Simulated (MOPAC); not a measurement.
**C8H8O2 (methyl benzoate) at PM6-ORG**

Wanted: a geometry optimisation of C8H8O2 (methyl benzoate). 

The results are computed with MOPAC 23.2.5.

**Measured values to compare with.**

From CRC Handbook of Chemistry and Physics, for the gas at 298.15 K: heat of formation -68.8 kcal/mol.

The session ends by setting its results against them.

**1. The system as given**

The species is C8H8O2 (18 atoms), typed as a singlet with charge 0. SMILES: `COC(=O)c1ccccc1`. The shape was changed from the relaxed one by the stated rule. The run starts from this shape.

Some bond lengths: C1–O2 1.416 Å, O2–C3 1.370 Å, C3–O4 1.214 Å, C3–C5 1.482 Å, C5–C6 1.402 Å, C6–C7 1.378 Å, C7–C8 1.372 Å, C8–C9 1.394 Å, C5–C10 1.377 Å, C9–C10 1.398 Å, C1–H11 1.095 Å, C1–H12 1.097 Å, C1–H13 1.082 Å, C6–H14 1.080 Å, C7–H15 1.097 Å, C8–H16 1.064 Å. Some angles: C1–O2–C3 113.9°, O2–C3–O4 123.3°, O2–C3–C5 112.0°, O4–C3–C5 124.6°, C3–C5–C6 117.6°, C3–C5–C10 121.6°, C6–C5–C10 120.8°, C5–C6–C7 119.3°, C6–C7–C8 120.8°, C7–C8–C9 119.9°.

**2. A structure relaxation at PM6-ORG**

c8h8o2.mop reads:

```
PM6-ORG DISP CHARGE=0 PRECISE MULLIK CYCLES=300 GNORM=0.05 AUX(PRECISION=6) THREADS=1
C8H8O2 charge 0
COC(=O)c1ccccc1
C      2.557960    -2.021101    -1.033311
O      1.697950    -1.197940    -0.266045
C      0.603969    -0.742645    -0.954195
O      0.397347    -1.000198    -2.122894
C     -0.253501     0.131648    -0.120134
C     -1.408580     0.662978    -0.711449
C     -2.242313     1.464074     0.038679
C     -1.952145     1.747727     1.349310
C     -0.807515     1.213817     1.939452
C      0.051781     0.399842     1.195856
H      2.047944    -2.924859    -1.381525
H      3.371561    -2.313842    -0.357695
H      2.966916    -1.497393    -1.887128
H     -1.610824     0.423100    -1.744878
H     -3.144465     1.882428    -0.423399
H     -2.603015     2.366546     1.920536
H     -0.588029     1.427027     2.972320
H      0.942296    -0.029506     1.655666
```

Command:

```
$ mopac c8h8o2.mop
```

c8h8o2.out:

```text
MOPAC v23.2.5
PM6-ORG CALCULATION RESULTS

 *  PM6-ORG    - The PM6-ORG Hamiltonian to be used
 *
 *
 *
 *                 CHARGE ON SYSTEM = 0
 *
 *
 *
 *  PRECISE    - TIGHTER CRITERIA TO BE USED
 *  THREADS=1  - MULTI-THREADING NOT USED
 *  CYCLES=    - DO A MAXIMUM OF 300 STEPS
 *  GNORM      - EXIT WHEN GRADIENT NORM DROPS BELOW 0.050
 *  AUX        - OUTPUT AUXILIARY INFORMATION
 *  DISP       - PRINT DISPERSION AND HYDROGEN BOND ENERGIES
 *  MULLIK     - THE MULLIKEN ANALYSIS TO BE PERFORMED
PM6-ORG DISP CHARGE=0 PRECISE MULLIK CYCLES=300 GNORM=0.05 AUX(PRECISION=6) THREADS=1
 C8H8O2 charge 0
 COC(=O)c1ccccc1
   ATOM   CHEMICAL          X               Y               Z
  NUMBER   SYMBOL      (ANGSTROMS)     (ANGSTROMS)     (ANGSTROMS)

     1       C          2.55796000  *  -2.02110100  *  -1.03331100  *
     2       O          1.69795000  *  -1.19794000  *  -0.26604500  *
     3       C          0.60396900  *  -0.74264500  *  -0.95419500  *
[... 14 lines of this table left out ...]
    18       H          0.94229600  *  -0.02950600  *   1.65566600  *

          CARTESIAN COORDINATES

    NO.       ATOM           X           Y           Z

[... 50 lines left out ...]
          FINAL HEAT OF FORMATION =        -63.64123 KCAL/MOL =    -266.27489 KJ/MOL
[... 1 line left out ...]
          TOTAL ENERGY            =     -38461.23112 KCAL/MOL = ELECTRONIC ENERGY + CORE-CORE REPULSION
[... 2 lines left out ...]
          DISPERSION ENERGY       =        -32.11515 KCAL/MOL
          H - H CORRECTION ENERGY =          5.15782 KCAL/MOL
                              SUM =        -63.64123 KCAL/MOL = FINAL HEAT OF FORMATION
[... 1 line left out ...]
          TOTAL ENERGY            =      -1667.83684 EV
          ELECTRONIC ENERGY       =      -7912.53079 EV
[... 8 lines left out ...]
          MOLECULAR WEIGHT        =        136.1500         POINT GROUP:  C1
[... 42 lines left out ...]
              NET ATOMIC CHARGES AND DIPOLE CONTRIBUTIONS

  ATOM NO.   TYPE          CHARGE      No. of ELECS.   s-Pop       p-Pop
    1          C           0.216148        3.7839     0.98480     2.79906
    2          O          -0.600750        6.6007     1.90242     4.69833
    3          C           0.825008        3.1750     1.02332     2.15167
[... 14 lines of this table left out ...]
   18          H           0.072565        0.9274     0.92743
 DIPOLE           X         Y         Z       TOTAL
 POINT-CHG.    -0.628    -0.306     2.170     2.280
 HYBRID         0.054    -0.029    -0.087     0.106
 SUM           -0.574    -0.335     2.083     2.187

          ATOMIC ORBITAL ELECTRON POPULATIONS

     Atom    s        px        py        pz
    1  C   0.98480   0.88676   0.90414   1.00815
    2  O   1.90242   1.60997   1.50819   1.58017
    3  C   1.02332   0.71567   0.69597   0.74003
[... 6 lines of this table left out ...]
   10  C   1.02962   1.03198   0.96092   0.96819
   11  H   0.96050
   12  H   0.95133
   13  H   0.96128
   14  H   0.92555
   15  H   0.92947
   16  H   0.93665
   17  H   0.92999
   18  H   0.92743

           MULLIKEN POPULATION ANALYSIS

        MULLIKEN POPULATIONS AND CHARGES

      NO.  ATOM   POPULATION      CHARGE
        1    C     3.798730      0.201270
        2    O     6.661053     -0.661053
        3    C     3.099279      0.900721
[... 14 lines of this table left out ...]
       18    H     0.902173      0.097827

 *                    *
 * JOB ENDED NORMALLY *
 *                    *

 TOTAL JOB TIME:             0.78 SECONDS

 == MOPAC DONE ==
```

Wall time 0.81 s (1 thread of Arm Neoverse V1, shared host).

Steps, from the record of the run:

| step | energy from the first frame kept (eV) | largest force (eV/Å) |
| --- | --- | --- |
| 0 | 0.0000 | 1.5840 |
| 6 | -0.1088 | 0.2469 |
| 12 | -0.1335 | 0.3285 |
| 18 | -0.1400 | 0.0885 |
| 24 | -0.1443 | 0.1085 |
| 30 | -0.1456 | 0.0089 |
| 36 | -0.1457 | 0.0029 |
| 42 | -0.1457 | 0.0054 |
| 48 | -0.1458 | 0.0036 |
| 54 | -0.1458 | 0.0025 |
| 60 | -0.1458 | 0.0016 |
| 66 | -0.1458 | 0.0015 |
| 72 | -0.1458 | 0.0028 |
| 78 | -0.1459 | 0.0062 |
| 84 | -0.1464 | 0.0182 |
| 90 | -0.1486 | 0.1178 |
| 96 | -0.1657 | 0.3710 |
| 102 | -0.1784 | 0.1092 |
| 108 | -0.1818 | 0.0418 |
| 114 | -0.1839 | 0.0478 |
| 120 | -0.1857 | 0.0261 |
| 126 | -0.1862 | 0.0163 |
| 132 | -0.1863 | 0.0025 |
| 138 | -0.1863 | 0.0005 |

After the run. Some bond lengths: C1–O2 1.431 Å, O2–C3 1.354 Å, C3–O4 1.203 Å, C3–C5 1.487 Å, C5–C6 1.395 Å, C6–C7 1.392 Å, C7–C8 1.393 Å, C8–C9 1.393 Å, C5–C10 1.394 Å, C9–C10 1.393 Å, C1–H11 1.103 Å, C1–H12 1.104 Å, C1–H13 1.103 Å, C6–H14 1.088 Å, C7–H15 1.086 Å, C8–H16 1.086 Å. Some angles: C1–O2–C3 120.8°, O2–C3–O4 123.7°, O2–C3–C5 108.3°, O4–C3–C5 128.1°, C3–C5–C6 118.3°, C3–C5–C10 121.0°, C6–C5–C10 120.6°, C5–C6–C7 119.5°, C6–C7–C8 120.1°, C7–C8–C9 120.1°.

**3. Outcome**

Level: PM6-ORG.

| quantity | value |
| --- | --- |
| total energy at the end | -61.29187 Eh |
| dipole moment | 2.19 D |
| HOMO energy | -10.09 eV |
| LUMO energy | 0.05 eV |
| HOMO–LUMO gap | 10.15 eV |
| dispersion energy | -134.37 kJ/mol |
| heat of formation | -63.6 kcal/mol |

**Reading.** At the final geometry: Some bond lengths: C1–O2 1.431 Å, O2–C3 1.354 Å, C3–O4 1.203 Å, C3–C5 1.487 Å, C5–C6 1.395 Å, C6–C7 1.392 Å, C7–C8 1.393 Å, C8–C9 1.393 Å, C5–C10 1.394 Å, C9–C10 1.393 Å, C1–H11 1.103 Å, C1–H12 1.104 Å, C1–H13 1.103 Å, C6–H14 1.088 Å, C7–H15 1.086 Å, C8–H16 1.086 Å. Some angles: C1–O2–C3 120.8°, O2–C3–O4 123.7°, O2–C3–C5 108.3°, O4–C3–C5 128.1°, C3–C5–C6 118.3°, C3–C5–C10 121.0°, C6–C5–C10 120.6°, C5–C6–C7 119.5°, C6–C7–C8 120.1°, C7–C8–C9 120.1°. The optimisation took 138 steps and changed the energy by -0.186 eV. Mulliken charges run from -0.66 on O2 to +0.90 on C3. The measured heat of formation at 298 K is -68.8 kcal/mol (CRC Handbook of Chemistry and Physics); the method is off by +5.2 kcal/mol.
